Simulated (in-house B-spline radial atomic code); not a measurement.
**Hg: ionisation energy by several methods**

Aim: the ionisation energy of Hg by several methods, each as the difference of two self-consistent energies (Hg and the next ion, [Xe] 4f14 5d10 6s1).

The numbers are computed with in-house B-spline radial atomic code version 1 (non-relativistic, several functionals, spin-polarised, exact exchange averaged over the configuration; spherical all-electron atom at the radial basis limit), except any that are marked as measured or tabulated.

## (1) The atom as given

* element: mercury (Z = 80)
* charge: 0
* electrons: 80
* configuration: [Xe] 4f14 5d10 6s2
* nucleus: point

The outer shells:

[Xe] 4f14 5d10 6s2
```
[Xe] core
4f [↑↓][↑↓][↑↓][↑↓][↑↓][↑↓][↑↓]
5d [↑↓][↑↓][↑↓][↑↓][↑↓]
6s [↑↓]
```

Where spins are not typed, each open shell is filled with up spins first.

## (2) LC-ωPBE, a range-separated hybrid

The run's settings:

```ini
Z = 80
electrons = 80.0
configuration = [Xe] 4f14 5d10 6s2
hamiltonian = nr
method = lc_wpbe
spin_polarised = True
exact_exchange = averaged over the configuration
```

The run is started by

```console
python run_scf.py task.json out
```

One command runs all members of the session, one after another, from task.json.

## (3) r2SCAN0, a global hybrid

Changes to the settings of step 2:

```diff
@@ -4,3 +4,3 @@
 hamiltonian = nr
-method = lc_wpbe
+method = r2scan0
 spin_polarised = True
```

## (4) BHandHLYP, a global hybrid

Changes to the settings of step 3:

```diff
@@ -4,3 +4,3 @@
 hamiltonian = nr
-method = r2scan0
+method = bhandhlyp
 spin_polarised = True
```

## (5) CAM-B3LYP, a range-separated hybrid

Changes to the settings of step 4:

```diff
@@ -4,3 +4,3 @@
 hamiltonian = nr
-method = bhandhlyp
+method = camb3lyp
 spin_polarised = True
```

## (6) HSE06, a range-separated hybrid

Changes to the settings of step 5:

```diff
@@ -4,3 +4,3 @@
 hamiltonian = nr
-method = camb3lyp
+method = hse06
 spin_polarised = True
```

The tabulated ionisation energy is 10.4375 ± 6e-06 eV (measured; NIST Atomic Spectra Database). What does each method give, and which comes nearest?

As calculated:

| method | rung | total energy (hartree) | ΔSCF (eV) | −ε highest (eV) | ΔSCF less tabulated (eV) |
| --- | --- | --- | --- | --- | --- |
| r2SCAN0 | global hybrid | -18413.4958 | 8.139 | 6.110 (6s up) | -2.298 |
| BHandHLYP | global hybrid | -18413.4449 | 8.092 | 6.558 (6s up) | -2.345 |
| LC-ωPBE | range-separated hybrid | -18412.2709 | 7.876 | 7.940 (6s up) | -2.561 |
| CAM-B3LYP | range-separated hybrid | -18414.0078 | 8.369 | 7.114 (6s up) | -2.068 |
| HSE06 | range-separated hybrid | -18412.6233 | 8.245 | 5.613 (6s up) | -2.192 |

**Reading.** Tables give 10.4375 ± 6e-06 eV (measured; NIST Atomic Spectra Database) for the ionisation energy. CAM-B3LYP misses by -2.068 eV, the least, and LC-ωPBE by -2.561 eV (25 %), the most. All methods miss on the same side by much the same amount, which points to something that they share. These runs lack relativity altogether, which can outweigh the gaps between the methods, so the nearest may be so by luck. These runs leave out relativity, which matters at this nuclear charge.

**Sources of the measured values.**

NIST Atomic Spectra Database reports: ionisation energy of Hg 10.4375 eV.

Run times: 5 timed runs behind this needed 0.87 to 6.8 s of wall time each (median 3.8 s), on one thread (processor not recorded).
